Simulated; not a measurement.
# GeCl (quartet): PBE, BLYP, r2SCAN, B97M-V, PBE0, B3LYP over vertical spin and charge gaps, def2-QZVPP

How well do these functionals follow the top wave-function level for GeCl (quartet) over vertical spin and charge gaps?

The runs use an electronic-structure code, Gaussian basis; def2-QZVPP, all electrons in the functionals.

The runs, in order: PBE, BLYP, r2SCAN, B97M-V, PBE0, B3LYP, at charge 0, quartet; charge 0, doublet; charge 0, sextet; charge 1, triplet; charge 1, quintet.

10 further runs of the same task are left out: 10 set aside as unsound or not needed.

## Step 1: The system

The geometry is a PBE0/def2-TZVP stationary point (not a proven minimum). No spin-orbit coupling is included. The filled d shell of Ge may be among the frozen orbitals whatever the setting's name suggests; the logs give the count.

2 atoms, charge 0, spin multiplicity 4.

Atoms are counted from 1 here; the program's logs count them from 0.

Bond lengths: Ge1–Cl2 2.179 Å.

No dispersion term is added; B97M-V holds VV10 nonlocal correlation. B3LYP takes the VWN-RPA correlation.

The geometry shown and the zero of energy belong to the point charge 0, quartet. The yardstick, RCCSD(T), and other wave-function levels (R restricted, U unrestricted, valence and pair active spaces) come from earlier runs.

## Step 2: PBE, charge 0, quartet

The input, in.yaml:

```yaml
crystal:
  periodic: [false, false, false]
  atoms:
    - {symbol: Ge, position_ang: [0.000000, 0.000000, 0.000000]}
    - {symbol: Cl, position_ang: [0.000000, 0.000000, 2.178600]}
basis:
  gaussian: {orbitals: "def2-QZVPP.json"}
magnetization: {spin_polarized: true, initial_magnetization: 3}
hamiltonian: {xc: {name: PBE}}
output: {orbitals: {seedname: orbitals}}
```

Run with:

```bash
dft run in.yaml --threads 1 --pin off --events-out ev --progress --plain --max-ram 2393MiB
```

The log of the run, cut to the lines that bear on the results:

```text
Functional definition: PBE
  name "PBE"
  cite "Perdew, Burke & Ernzerhof, Phys. Rev. Lett. 77, 3865 (1996) doi:10.1103/PhysRevLett.77.3865"
  parent pbe
[...]
831 factors; their error is unknown
[...]
mean field -69025.80178839 eV, -2536.6514283546 hartree, gradient 3.8e-5 eV, S^2 3.752243; 4 other end points of the search recorded, 0 dependent functions left out
reference -69025.80182250 eV, -2536.6514296080 hartree; 26, 23 occupied and 133, 136 virtual orbitals, 831 factors
Total energy: -69025.80182250 eV, -2536.6514296080 hartree
```

Run time: 7.5 s. Hardware: 1 thread of Arm Neoverse V1, shared host; peak memory 0.28 GiB.

From the report: ⟨S²⟩ of the determinant 3.752 (pure quartet: 3.75).

## Step 3: PBE, charge 0, doublet

in.yaml: that of step 2 with these lines changed.

```diff
@@ -7,3 +7,3 @@
   gaussian: {orbitals: "def2-QZVPP.json"}
-magnetization: {spin_polarized: true, initial_magnetization: 3}
+magnetization: {spin_polarized: true, initial_magnetization: 1}
 hamiltonian: {xc: {name: PBE}}
```

Same command.

The log of the run, cut to the lines that bear on the results:

```text
Functional definition: PBE
  name "PBE"
  cite "Perdew, Burke & Ernzerhof, Phys. Rev. Lett. 77, 3865 (1996) doi:10.1103/PhysRevLett.77.3865"
  parent pbe
[...]
831 factors; their error is unknown
[...]
mean field -69029.34211978 eV, -2536.7815331334 hartree, gradient 1.4e-5 eV, S^2 0.752946; 1 other end points of the search recorded, 0 dependent functions left out
reference -69029.34215101 eV, -2536.7815342810 hartree; 25, 24 occupied and 134, 135 virtual orbitals, 831 factors
Total energy: -69029.34215101 eV, -2536.7815342810 hartree
```

It took 5.5 s on 1 thread of Arm Neoverse V1, shared host; peak memory 0.26 GiB.

From the report: ⟨S²⟩ of the determinant 0.753 (pure doublet: 0.75).

From charge 0, quartet: -81.6 kcal/mol.

## Step 4: PBE, charge 0, sextet

in.yaml: that of step 3 with these lines changed.

```diff
@@ -7,3 +7,3 @@
   gaussian: {orbitals: "def2-QZVPP.json"}
-magnetization: {spin_polarized: true, initial_magnetization: 1}
+magnetization: {spin_polarized: true, initial_magnetization: 5}
 hamiltonian: {xc: {name: PBE}}
```

Launched as before.

The log of the run, cut to the lines that bear on the results:

```text
Functional definition: PBE
  name "PBE"
  cite "Perdew, Burke & Ernzerhof, Phys. Rev. Lett. 77, 3865 (1996) doi:10.1103/PhysRevLett.77.3865"
  parent pbe
[...]
831 factors; their error is unknown
[...]
mean field -69018.64244786 eV, -2536.3883274426 hartree, gradient 6.1e-5 eV, S^2 8.753932; 1 other end points of the search recorded, 0 dependent functions left out
reference -69018.64247976 eV, -2536.3883286151 hartree; 27, 22 occupied and 132, 137 virtual orbitals, 831 factors
Total energy: -69018.64247976 eV, -2536.3883286151 hartree
```

Wall time 5.5 s (1 thread of Arm Neoverse V1, shared host); peak memory 0.26 GiB.

From the report: ⟨S²⟩ of the determinant 8.754 (pure sextet: 8.75).

From charge 0, quartet: +165.1 kcal/mol.

## Step 5: PBE, charge 1, triplet

in.yaml: that of step 4 with these lines changed.

```diff
@@ -7,3 +7,4 @@
   gaussian: {orbitals: "def2-QZVPP.json"}
-magnetization: {spin_polarized: true, initial_magnetization: 5}
+total_charge: 1
+magnetization: {spin_polarized: true, initial_magnetization: 2}
 hamiltonian: {xc: {name: PBE}}
```

Same command.

The log of the run, cut to the lines that bear on the results:

```text
Functional definition: PBE
  name "PBE"
  cite "Perdew, Burke & Ernzerhof, Phys. Rev. Lett. 77, 3865 (1996) doi:10.1103/PhysRevLett.77.3865"
  parent pbe
[...]
831 factors; their error is unknown
[...]
mean field -69018.00540742 eV, -2536.3649166383 hartree, gradient 2.0e-6 eV, S^2 2.004179; 11 other end points of the search recorded, 0 dependent functions left out
reference -69018.00544443 eV, -2536.3649179986 hartree; 25, 23 occupied and 134, 136 virtual orbitals, 831 factors
Total energy: -69018.00544443 eV, -2536.3649179986 hartree
```

Wall time 23 s (1 thread of Arm Neoverse V1, shared host); peak memory 0.34 GiB.

From the report: ⟨S²⟩ of the determinant 2.004 (pure triplet: 2.00).

From charge 0, quartet: +179.8 kcal/mol.

## Step 6: PBE, charge 1, quintet

in.yaml: that of step 5 with these lines changed.

```diff
@@ -8,3 +8,3 @@
 total_charge: 1
-magnetization: {spin_polarized: true, initial_magnetization: 2}
+magnetization: {spin_polarized: true, initial_magnetization: 4}
 hamiltonian: {xc: {name: PBE}}
```

The command is unchanged.

The log of the run, cut to the lines that bear on the results:

```text
Functional definition: PBE
  name "PBE"
  cite "Perdew, Burke & Ernzerhof, Phys. Rev. Lett. 77, 3865 (1996) doi:10.1103/PhysRevLett.77.3865"
  parent pbe
[...]
831 factors; their error is unknown
[...]
mean field -69013.32523918 eV, -2536.1929236280 hartree, gradient 1.2e-5 eV, S^2 6.004010; 1 other end points of the search recorded, 0 dependent functions left out
reference -69013.32527712 eV, -2536.1929250222 hartree; 26, 22 occupied and 133, 137 virtual orbitals, 831 factors
Total energy: -69013.32527712 eV, -2536.1929250222 hartree
```

It took 5.5 s on 1 thread of Arm Neoverse V1, shared host; peak memory 0.28 GiB.

From the report: ⟨S²⟩ of the determinant 6.004 (pure quintet: 6.00).

From charge 0, quartet: +287.7 kcal/mol.

## Step 7: BLYP, charge 0, quartet

The input, in.yaml:

```yaml
crystal:
  periodic: [false, false, false]
  atoms:
    - {symbol: Ge, position_ang: [0.000000, 0.000000, 0.000000]}
    - {symbol: Cl, position_ang: [0.000000, 0.000000, 2.178600]}
basis:
  gaussian: {orbitals: "def2-QZVPP.json"}
magnetization: {spin_polarized: true, initial_magnetization: 3}
hamiltonian: {xc: {name: BLYP}}
```

Launched as before.

The log of the run, cut to the lines that bear on the results:

```text
Functional definition: BLYP
  name "BLYP"
  cite "Becke, Phys. Rev. A 38, 3098 (1988) doi:10.1103/PhysRevA.38.3098"
  cite "Lee, Yang & Parr, Phys. Rev. B 37, 785 (1988) doi:10.1103/PhysRevB.37.785"
[...]
831 factors; their error is unknown
[...]
mean field -69041.00402863 eV, -2537.2101003789 hartree, gradient 2.8e-5 eV, S^2 3.752065; 4 other end points of the search recorded, 0 dependent functions left out
reference -69041.00427962 eV, -2537.2101096026 hartree; 26, 23 occupied and 133, 136 virtual orbitals, 831 factors
Total energy: -69041.00427962 eV, -2537.2101096026 hartree
```

Run time: 8.5 s. Hardware: 1 thread of Arm Neoverse V1, shared host; peak memory 0.28 GiB.

From the report: ⟨S²⟩ of the determinant 3.752 (pure quartet: 3.75).

## Step 8: BLYP, charge 0, doublet

in.yaml: that of step 7 with these lines changed.

```diff
@@ -7,3 +7,3 @@
   gaussian: {orbitals: "def2-QZVPP.json"}
-magnetization: {spin_polarized: true, initial_magnetization: 3}
+magnetization: {spin_polarized: true, initial_magnetization: 1}
 hamiltonian: {xc: {name: BLYP}}
```

Same command.

The log of the run, cut to the lines that bear on the results:

```text
Functional definition: BLYP
  name "BLYP"
  cite "Becke, Phys. Rev. A 38, 3098 (1988) doi:10.1103/PhysRevA.38.3098"
  cite "Lee, Yang & Parr, Phys. Rev. B 37, 785 (1988) doi:10.1103/PhysRevB.37.785"
[...]
831 factors; their error is unknown
[...]
mean field -69044.78612066 eV, -2537.3490896975 hartree, gradient 2.5e-5 eV, S^2 0.751966; 1 other end points of the search recorded, 0 dependent functions left out
reference -69044.78635886 eV, -2537.3490984510 hartree; 25, 24 occupied and 134, 135 virtual orbitals, 831 factors
Total energy: -69044.78635886 eV, -2537.3490984510 hartree
```

Wall time 5.5 s (1 thread of Arm Neoverse V1, shared host); peak memory 0.26 GiB.

From the report: ⟨S²⟩ of the determinant 0.752 (pure doublet: 0.75).

From charge 0, quartet: -87.2 kcal/mol.

## Step 9: BLYP, charge 0, sextet

in.yaml: that of step 8 with these lines changed.

```diff
@@ -7,3 +7,3 @@
   gaussian: {orbitals: "def2-QZVPP.json"}
-magnetization: {spin_polarized: true, initial_magnetization: 1}
+magnetization: {spin_polarized: true, initial_magnetization: 5}
 hamiltonian: {xc: {name: BLYP}}
```

Launched as before.

The log of the run, cut to the lines that bear on the results:

```text
Functional definition: BLYP
  name "BLYP"
  cite "Becke, Phys. Rev. A 38, 3098 (1988) doi:10.1103/PhysRevA.38.3098"
  cite "Lee, Yang & Parr, Phys. Rev. B 37, 785 (1988) doi:10.1103/PhysRevB.37.785"
[...]
831 factors; their error is unknown
[...]
mean field -69033.62290184 eV, -2536.9388489723 hartree, gradient 3.8e-5 eV, S^2 8.753130; 2 other end points of the search recorded, 0 dependent functions left out
reference -69033.62313176 eV, -2536.9388574218 hartree; 27, 22 occupied and 132, 137 virtual orbitals, 831 factors
Total energy: -69033.62313176 eV, -2536.9388574218 hartree
```

Wall time 5.5 s (1 thread of Arm Neoverse V1, shared host); peak memory 0.28 GiB.

From the report: ⟨S²⟩ of the determinant 8.753 (pure sextet: 8.75).

From charge 0, quartet: +170.2 kcal/mol.

## Step 10: BLYP, charge 1, triplet

in.yaml: that of step 9 with these lines changed.

```diff
@@ -7,3 +7,4 @@
   gaussian: {orbitals: "def2-QZVPP.json"}
-magnetization: {spin_polarized: true, initial_magnetization: 5}
+total_charge: 1
+magnetization: {spin_polarized: true, initial_magnetization: 2}
 hamiltonian: {xc: {name: BLYP}}
```

Launched as before.

The log of the run, cut to the lines that bear on the results:

```text
Functional definition: BLYP
  name "BLYP"
  cite "Becke, Phys. Rev. A 38, 3098 (1988) doi:10.1103/PhysRevA.38.3098"
  cite "Lee, Yang & Parr, Phys. Rev. B 37, 785 (1988) doi:10.1103/PhysRevB.37.785"
[...]
831 factors; their error is unknown
[...]
mean field -69033.50429993 eV, -2536.9344904325 hartree, gradient 2.0e-6 eV, S^2 2.003275; 14 other end points of the search recorded, 0 dependent functions left out
reference -69033.50456049 eV, -2536.9345000078 hartree; 25, 23 occupied and 134, 136 virtual orbitals, 831 factors
Total energy: -69033.50456049 eV, -2536.9345000078 hartree
```

Wall time 32 s (1 thread of Arm Neoverse V1, shared host); peak memory 0.34 GiB.

From the report: ⟨S²⟩ of the determinant 2.003 (pure triplet: 2.00).

From charge 0, quartet: +172.9 kcal/mol.

## Step 11: BLYP, charge 1, quintet

in.yaml: that of step 10 with these lines changed.

```diff
@@ -8,3 +8,3 @@
 total_charge: 1
-magnetization: {spin_polarized: true, initial_magnetization: 2}
+magnetization: {spin_polarized: true, initial_magnetization: 4}
 hamiltonian: {xc: {name: BLYP}}
```

Same command.

The log of the run, cut to the lines that bear on the results:

```text
Functional definition: BLYP
  name "BLYP"
  cite "Becke, Phys. Rev. A 38, 3098 (1988) doi:10.1103/PhysRevA.38.3098"
  cite "Lee, Yang & Parr, Phys. Rev. B 37, 785 (1988) doi:10.1103/PhysRevB.37.785"
[...]
831 factors; their error is unknown
[...]
mean field -69028.58543024 eV, -2536.7537253056 hartree, gradient 4.8e-5 eV, S^2 6.003249; 2 other end points of the search recorded, 0 dependent functions left out
reference -69028.58568565 eV, -2536.7537346918 hartree; 26, 22 occupied and 133, 137 virtual orbitals, 831 factors
Total energy: -69028.58568565 eV, -2536.7537346918 hartree
```

Wall time 6 s (1 thread of Arm Neoverse V1, shared host); peak memory 0.29 GiB.

From the report: ⟨S²⟩ of the determinant 6.003 (pure quintet: 6.00).

From charge 0, quartet: +286.4 kcal/mol.

## Step 12: r2SCAN, charge 0, quartet

The input, in.yaml:

```yaml
crystal:
  periodic: [false, false, false]
  atoms:
    - {symbol: Ge, position_ang: [0.000000, 0.000000, 0.000000]}
    - {symbol: Cl, position_ang: [0.000000, 0.000000, 2.178600]}
basis:
  gaussian: {orbitals: "def2-QZVPP.json"}
magnetization: {spin_polarized: true, initial_magnetization: 3}
hamiltonian: {xc: {name: r2SCAN}}
```

Launched as before.

The log of the run, cut to the lines that bear on the results:

```text
Functional definition: r2SCAN
  name "r2SCAN"
  cite "Furness, Kaplan, Ning, Perdew & Sun, J. Phys. Chem. Lett. 11, 8208 (2020) doi:10.1021/acs.jpclett.0c02405"
  cite "Furness, Kaplan, Ning, Perdew & Sun, J. Phys. Chem. Lett. 11, 9248 (2020) doi:10.1021/acs.jpclett.0c03077"
  parent r2scan
[...]
831 factors; their error is unknown
[...]
mean field -69038.36120235 eV, -2537.1129783044 hartree, gradient 7.3e-5 eV, S^2 3.754636; 3 other end points of the search recorded, 0 dependent functions left out
reference -69038.36121552 eV, -2537.1129787885 hartree; 26, 23 occupied and 133, 136 virtual orbitals, 831 factors
Total energy: -69038.36121552 eV, -2537.1129787885 hartree
```

It took 19 s on 1 thread of Arm Neoverse V1, shared host; peak memory 0.32 GiB.

From the report: ⟨S²⟩ of the determinant 3.755 (pure quartet: 3.75).

## Step 13: r2SCAN, charge 0, doublet

in.yaml: that of step 12 with these lines changed.

```diff
@@ -7,3 +7,3 @@
   gaussian: {orbitals: "def2-QZVPP.json"}
-magnetization: {spin_polarized: true, initial_magnetization: 3}
+magnetization: {spin_polarized: true, initial_magnetization: 1}
 hamiltonian: {xc: {name: r2SCAN}}
```

The command is unchanged.

The log of the run, cut to the lines that bear on the results:

```text
Functional definition: r2SCAN
  name "r2SCAN"
  cite "Furness, Kaplan, Ning, Perdew & Sun, J. Phys. Chem. Lett. 11, 8208 (2020) doi:10.1021/acs.jpclett.0c02405"
  cite "Furness, Kaplan, Ning, Perdew & Sun, J. Phys. Chem. Lett. 11, 9248 (2020) doi:10.1021/acs.jpclett.0c03077"
  parent r2scan
[...]
831 factors; their error is unknown
[...]
mean field -69041.67519895 eV, -2537.2347654331 hartree, gradient 2.7e-5 eV, S^2 0.756670; 1 other end points of the search recorded, 0 dependent functions left out
reference -69041.67521170 eV, -2537.2347659017 hartree; 25, 24 occupied and 134, 135 virtual orbitals, 831 factors
Total energy: -69041.67521170 eV, -2537.2347659017 hartree
```

Run time: 13 s. Hardware: 1 thread of Arm Neoverse V1, shared host; peak memory 0.29 GiB.

From the report: ⟨S²⟩ of the determinant 0.757 (pure doublet: 0.75).

From charge 0, quartet: -76.4 kcal/mol.

## Step 14: r2SCAN, charge 0, sextet

in.yaml: that of step 13 with these lines changed.

```diff
@@ -7,3 +7,3 @@
   gaussian: {orbitals: "def2-QZVPP.json"}
-magnetization: {spin_polarized: true, initial_magnetization: 1}
+magnetization: {spin_polarized: true, initial_magnetization: 5}
 hamiltonian: {xc: {name: r2SCAN}}
```

Same command.

The log of the run, cut to the lines that bear on the results:

```text
Functional definition: r2SCAN
  name "r2SCAN"
  cite "Furness, Kaplan, Ning, Perdew & Sun, J. Phys. Chem. Lett. 11, 8208 (2020) doi:10.1021/acs.jpclett.0c02405"
  cite "Furness, Kaplan, Ning, Perdew & Sun, J. Phys. Chem. Lett. 11, 9248 (2020) doi:10.1021/acs.jpclett.0c03077"
  parent r2scan
[...]
831 factors; their error is unknown
[...]
mean field -69031.37277187 eV, -2536.8561582211 hartree, gradient 2.8e-5 eV, S^2 8.758527; 1 other end points of the search recorded, 0 dependent functions left out
reference -69031.37278415 eV, -2536.8561586725 hartree; 27, 22 occupied and 132, 137 virtual orbitals, 831 factors
Total energy: -69031.37278415 eV, -2536.8561586725 hartree
```

Wall time 14 s (1 thread of Arm Neoverse V1, shared host); peak memory 0.29 GiB.

From the report: ⟨S²⟩ of the determinant 8.759 (pure sextet: 8.75).

From charge 0, quartet: +161.2 kcal/mol.

## Step 15: r2SCAN, charge 1, triplet

in.yaml: that of step 14 with these lines changed.

```diff
@@ -7,3 +7,4 @@
   gaussian: {orbitals: "def2-QZVPP.json"}
-magnetization: {spin_polarized: true, initial_magnetization: 5}
+total_charge: 1
+magnetization: {spin_polarized: true, initial_magnetization: 2}
 hamiltonian: {xc: {name: r2SCAN}}
```

Launched as before.

The log of the run, cut to the lines that bear on the results:

```text
Functional definition: r2SCAN
  name "r2SCAN"
  cite "Furness, Kaplan, Ning, Perdew & Sun, J. Phys. Chem. Lett. 11, 8208 (2020) doi:10.1021/acs.jpclett.0c02405"
  cite "Furness, Kaplan, Ning, Perdew & Sun, J. Phys. Chem. Lett. 11, 9248 (2020) doi:10.1021/acs.jpclett.0c03077"
  parent r2scan
[...]
831 factors; their error is unknown
[...]
mean field -69030.28236218 eV, -2536.8160864043 hartree, gradient 8.7e-6 eV, S^2 2.008973; 11 other end points of the search recorded, 0 dependent functions left out
reference -69030.28237674 eV, -2536.8160869392 hartree; 25, 23 occupied and 134, 136 virtual orbitals, 831 factors
Total energy: -69030.28237674 eV, -2536.8160869392 hartree
```

Run time: 49 s. Hardware: 1 thread of Arm Neoverse V1, shared host; peak memory 0.36 GiB.

From the report: ⟨S²⟩ of the determinant 2.009 (pure triplet: 2.00).

From charge 0, quartet: +186.3 kcal/mol.

## Step 16: r2SCAN, charge 1, quintet

in.yaml: that of step 15 with these lines changed.

```diff
@@ -8,3 +8,3 @@
 total_charge: 1
-magnetization: {spin_polarized: true, initial_magnetization: 2}
+magnetization: {spin_polarized: true, initial_magnetization: 4}
 hamiltonian: {xc: {name: r2SCAN}}
```

Launched as before.

The log of the run, cut to the lines that bear on the results:

```text
Functional definition: r2SCAN
  name "r2SCAN"
  cite "Furness, Kaplan, Ning, Perdew & Sun, J. Phys. Chem. Lett. 11, 8208 (2020) doi:10.1021/acs.jpclett.0c02405"
  cite "Furness, Kaplan, Ning, Perdew & Sun, J. Phys. Chem. Lett. 11, 9248 (2020) doi:10.1021/acs.jpclett.0c03077"
  parent r2scan
[...]
831 factors; their error is unknown
[...]
mean field -69026.01075903 eV, -2536.6591078838 hartree, gradient 6.6e-5 eV, S^2 6.008512; 1 other end points of the search recorded, 0 dependent functions left out
reference -69026.01077362 eV, -2536.6591084202 hartree; 26, 22 occupied and 133, 137 virtual orbitals, 831 factors
Total energy: -69026.01077362 eV, -2536.6591084202 hartree
```

It took 14 s on 1 thread of Arm Neoverse V1, shared host; peak memory 0.29 GiB.

From the report: ⟨S²⟩ of the determinant 6.009 (pure quintet: 6.00).

From charge 0, quartet: +284.8 kcal/mol.

## Step 17: B97M-V, charge 0, quartet

The input, in.yaml:

```yaml
crystal:
  periodic: [false, false, false]
  atoms:
    - {symbol: Ge, position_ang: [0.000000, 0.000000, 0.000000]}
    - {symbol: Cl, position_ang: [0.000000, 0.000000, 2.178600]}
basis:
  gaussian: {orbitals: "def2-QZVPP.json"}
magnetization: {spin_polarized: true, initial_magnetization: 3}
hamiltonian: {xc: {name: B97M-V}}
```

Same command.

The log of the run, cut to the lines that bear on the results:

```text
Functional definition: B97M-V
  name "B97M-V"
  cite "Mardirossian & Head-Gordon, J. Chem. Phys. 142, 074111 (2015) doi:10.1063/1.4907719"
  cite "Becke, J. Chem. Phys. 107, 8554 (1997) doi:10.1063/1.475007"
  cite "Vydrov & Van Voorhis, J. Chem. Phys. 133, 244103 (2010) doi:10.1063/1.3521275"
  # Of w^i u^j: cxij and so on, Table III.
[...]
  gx(w, u) = cx00 + cx01*u + cx02*u^2 + (cx10 + cx11*u)*w
[...]
  gos(w, u) = cos00 + cos01*u + cos03*u^3 + cos10*w + cos32*w^3*u^2
[...]
      + integral(e_c_pw_mod_opposite_spin*gos(b97_w_opposite, b97_u_opposite)) + vv10(b, c)
831 factors; their error is unknown
[...]
mean field -69025.12308543 eV, -2536.6264864809 hartree, gradient 4.2e-5 eV, S^2 3.753214; 4 other end points of the search recorded, 0 dependent functions left out
reference -69025.12313120 eV, -2536.6264881626 hartree; 26, 23 occupied and 133, 136 virtual orbitals, 831 factors
Total energy: -69025.12313120 eV, -2536.6264881626 hartree
```

It took 27 s on 1 thread of Arm Neoverse V1, shared host; peak memory 0.37 GiB.

From the report: ⟨S²⟩ of the determinant 3.753 (pure quartet: 3.75).

## Step 18: B97M-V, charge 0, doublet

in.yaml: that of step 17 with these lines changed.

```diff
@@ -7,3 +7,3 @@
   gaussian: {orbitals: "def2-QZVPP.json"}
-magnetization: {spin_polarized: true, initial_magnetization: 3}
+magnetization: {spin_polarized: true, initial_magnetization: 1}
 hamiltonian: {xc: {name: B97M-V}}
```

Launched as before.

The log of the run, cut to the lines that bear on the results:

```text
Functional definition: B97M-V
  name "B97M-V"
  cite "Mardirossian & Head-Gordon, J. Chem. Phys. 142, 074111 (2015) doi:10.1063/1.4907719"
  cite "Becke, J. Chem. Phys. 107, 8554 (1997) doi:10.1063/1.475007"
  cite "Vydrov & Van Voorhis, J. Chem. Phys. 133, 244103 (2010) doi:10.1063/1.3521275"
  # Of w^i u^j: cxij and so on, Table III.
[...]
  gx(w, u) = cx00 + cx01*u + cx02*u^2 + (cx10 + cx11*u)*w
[...]
  gos(w, u) = cos00 + cos01*u + cos03*u^3 + cos10*w + cos32*w^3*u^2
[...]
      + integral(e_c_pw_mod_opposite_spin*gos(b97_w_opposite, b97_u_opposite)) + vv10(b, c)
831 factors; their error is unknown
[...]
mean field -69028.79360676 eV, -2536.7613756516 hartree, gradient 7.3e-5 eV, S^2 0.753845; 1 other end points of the search recorded, 0 dependent functions left out
reference -69028.79365106 eV, -2536.7613772796 hartree; 25, 24 occupied and 134, 135 virtual orbitals, 831 factors
Total energy: -69028.79365106 eV, -2536.7613772796 hartree
```

It took 20 s on 1 thread of Arm Neoverse V1, shared host; peak memory 0.34 GiB.

From the report: ⟨S²⟩ of the determinant 0.754 (pure doublet: 0.75).

From charge 0, quartet: -84.6 kcal/mol.

(Continued in part 2 of 2.)
